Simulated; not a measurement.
# CH2BrNSi: trial inputs and their diagnosis

Aim: try 3 inputs for CH2BrNSi as typed, read how each ends, and find what has to change.

The runs use an electronic-structure code, Gaussian basis; the settings change from run to run.

### 1 The geometry

The geometry comes from an earlier relaxation with PBE0-D4 in a triple-zeta def2 set; it is a stationary point.

SMILES `Br[SiH]1C=N1`, 6 atoms, charge 0, spin multiplicity 1.

Atoms are counted from 1 here; the program's logs count them from 0.

Bond lengths: Br1–Si2 2.194 Å, Si2–C3 1.764 Å, Si2–N4 1.774 Å, Si2–H5 1.469 Å, C3–N4 1.283 Å, C3–H6 1.091 Å. Angles: Br1–Si2–C3 122.7°, Br1–Si2–N4 118.9°, Br1–Si2–H5 110.6°, C3–Si2–N4 42.5°, C3–Si2–H5 124.9°, N4–Si2–H5 119.7°, Si2–C3–N4 69.2°, Si2–C3–H6 162.0°, N4–C3–H6 128.8°, Si2–N4–C3 68.3°.

As a file:

```csv
atom,x (Å),y (Å),z (Å)
Br1,-1.8976,-0.6500,-1.5452
Si2,-0.0194,0.0549,-0.6578
C3,0.2209,0.1874,1.0845
N4,0.7305,-0.9012,0.6348
H5,0.8258,0.6946,-1.6750
H6,0.1819,0.5502,2.1126
```

### 2 Attempt 1

File in.yaml:

```yaml
crystal:
  periodic: [false, false, false]
  atoms:
    - {symbol: Br, position_ang: [-1.928741, -0.522199, -1.625924]}
    - {symbol: Si, position_ang: [-0.031385, 0.090979, -0.734685]}
    - {symbol: C, position_ang: [0.272029, 0.130363, 1.069887]}
    - {symbol: N, position_ang: [0.726356, -1.011217, 0.775692]}
    - {symbol: H, position_ang: [0.714840, 0.735552, -1.657117]}
    - {symbol: H, position_ang: [0.289503, 0.545492, 1.981770]}
basis:
  gaussian: {orbitals: aug-cc-pVTZ}
total_charge: -2
magnetization: {spin_polarized: true, initial_magnetization: 0}
hamiltonian: {xc: {name: r2SCAN}, dispersion: d3bjatm}
scf: {lower_state_search: full}
output: {forces: true}
```

Started as:

```console
dft run in.yaml --threads 2 --pin off --events-out ev --progress --plain --max-ram 4352MiB
```

Output:

```text
Functional definition: r2SCAN
  name "r2SCAN"
  cite "Furness, Kaplan, Ning, Perdew & Sun, J. Phys. Chem. Lett. 11, 8208 (2020) doi:10.1021/acs.jpclett.0c02405"
  cite "Furness, Kaplan, Ning, Perdew & Sun, J. Phys. Chem. Lett. 11, 9248 (2020) doi:10.1021/acs.jpclett.0c03077"
  parent r2scan
  parameter k0 = 0.174
  parameter k1 = 0.065
  parameter a1 = 4.9479
  exchange = r2scan_x(k0 = k0, k1 = k1, a1 = a1)
  correlation = r2scan_c
1303 factors; their error is unknown
mean field evaluation 1: about -80472.7904 eV, gradient 3.2e1 eV
mean field evaluation 2: about -80450.1010 eV, gradient 6.5e1 eV
mean field evaluation 4: about -80477.6185 eV, gradient 8.8e0 eV
mean field evaluation 8: about -80479.0083 eV, gradient 3.5e0 eV
mean field evaluation 16: about -80479.0878 eV, gradient 4.1e-1 eV
mean field evaluation 32: about -80479.2721 eV, gradient 8.7e-2 eV
mean field evaluation 64: about -80479.1425 eV, gradient 1.7e0 eV
mean field evaluation 96: about -80479.1273 eV, gradient 1.6e0 eV
mean field evaluation 128: about -80479.0575 eV, gradient 5.1e-1 eV
mean field evaluation 160: about -80479.2057 eV, gradient 2.9e-2 eV
Error: SIGTERM received: run cancelled behind 177 evaluations of the mean field
```

Run time: 91 s. Hardware: 2 threads of Intel Xeon Platinum 8559C, shared host.

Diagnosis: Time ran out. The charge is far from anything that the molecule holds. Its coordinates are also moved off the relaxed structure. It asks for charge -2; the species has 0. Cure: type the charge that the molecule really has.

### 3 Attempt 2

File in.yaml:

```yaml
crystal:
  periodic: [false, false, false]
  atoms:
    - {symbol: Br, position_ang: [-1.897601, -0.649962, -1.545221]}
    - {symbol: Si, position_ang: [-0.019431, 0.054888, -0.657781]}
    - {symbol: C, position_ang: [0.220928, 0.187443, 1.084502]}
    - {symbol: N, position_ang: [0.730477, -0.901234, 0.634778]}
    - {symbol: H, position_ang: [0.825758, 0.694642, -1.675045]}
    - {symbol: H, position_ang: [0.181868, 0.550224, 2.112566]}
basis:
  gaussian: {orbitals: def2-TZVPP, fitting: {mean_field: def2-universal-jkfit}, point_charges: [{charge: 2.00, position_ang: [4.602, -0.022, -0.269]}]}
magnetization: {spin_polarized: true, initial_magnetization: 2}
hamiltonian: {xc: {name: PBE}}
accuracy: high
scf: {max_iter: 3}
output: {forces: true}
```

Launched as before.

Output:

```text
Error: invalid value for `basis.gaussian`: such a run doesn't read scf.max_iter; remove what it names
```

Run time: 0.05 s. Hardware: 2 threads of Intel Xeon Platinum 8559C, shared host.

Diagnosis: The program refused the input. The input holds a key that doesn't belong there. It also asks for charge 0 and multiplicity 3, another species or state than the molecule above. To mend it, remove the key, or spell it as the input reference has it, and remove the point charge, and set charge and spin to those of the species named.

### 4 Attempt 3

File in.yaml:

```yaml
crystal:
  periodic: [false, false, false]
  atoms:
    - {symbol: Br, position_ang: [-1.897601, -0.649962, -1.545221]}
    - {symbol: Si, position_ang: [-0.019431, 0.054888, -0.657781]}
    - {symbol: C, position_ang: [0.730477, -0.851234, 0.684778]}
    - {symbol: N, position_ang: [0.730477, -0.901234, 0.634778]}
    - {symbol: H, position_ang: [0.825758, 0.694642, -1.675045]}
    - {symbol: H, position_ang: [0.181868, 0.550224, 2.112566]}
basis:
  gaussian: {orbitals: def2-TZVP}
hamiltonian: {xc: {name: BHLYP}, dispersion: d3bj}
accuracy: high
```

The command is unchanged.

Output:

```text
Functional definition: BHLYP
  name "BHLYP"
  cite "Becke, J. Chem. Phys. 98, 1372 (1993) doi:10.1063/1.464304"
  cite "Becke, Phys. Rev. A 38, 3098 (1988) doi:10.1103/PhysRevA.38.3098"
  cite "Lee, Yang & Parr, Phys. Rev. B 37, 785 (1988) doi:10.1103/PhysRevB.37.785"
  parameter a = 0.5
  exchange = (1 - a)*b88_x + a*exact_x
  correlation = lyp_c
2340 factors; integrals over basis functions are off by at most 4.6e-9 eV
mean field evaluation 1: about -74766.3882 eV, gradient 1.6e2 eV
mean field evaluation 2: about -74780.6536 eV, gradient 7.0e1 eV
mean field evaluation 4: about -74792.4625 eV, gradient 9.4e0 eV
mean field evaluation 8: about -74793.8806 eV, gradient 2.2e0 eV
mean field evaluation 16: about -74793.8841 eV, gradient 1.8e-3 eV
mean field -74793.88414621 eV, -2748.6245452578 hartree, gradient 2.7e-8 eV, S^2 0.000000; 0 other end points of the search recorded, 0 dependent functions left out
reference -74793.88417046 eV, -2748.6245461487 hartree; 32, 32 occupied and 127, 127 virtual orbitals, 2340 factors
Total energy: -74794.14461347 eV, -2748.6341172531 hartree
```

It took 6.5 s on 2 threads of Intel Xeon Platinum 8559C, shared host; peak memory 0.66 GiB.

What is wrong: The run converged, but a converged run isn't a right one. One atom was put on top of another. The shortest distance is 0.07 Å (C3–N4), against 1.09 Å in the relaxed molecule. Its energy is no property of the relaxed molecule. Cure: restore the atom's position.

### 5 Summary

```csv
attempt,level,ended,cause,time
1,r2SCAN/aug-cc-pVTZ,timeout,the charge is far from anything that the molecule holds,91 s
2,PBE/def2-TZVPP,refused,the input holds a key that doesn't belong there,0.05 s
3,BHLYP/def2-TZVP,converged,one atom was put on top of another,6.5 s
```

**Reading.** 1 timeout, 1 refused, 1 converged. A refusal costs next to no computing time. The dangerous case is the input that converges on a wrong geometry, charge, spin, basis or grid: often only a look at the input shows it.
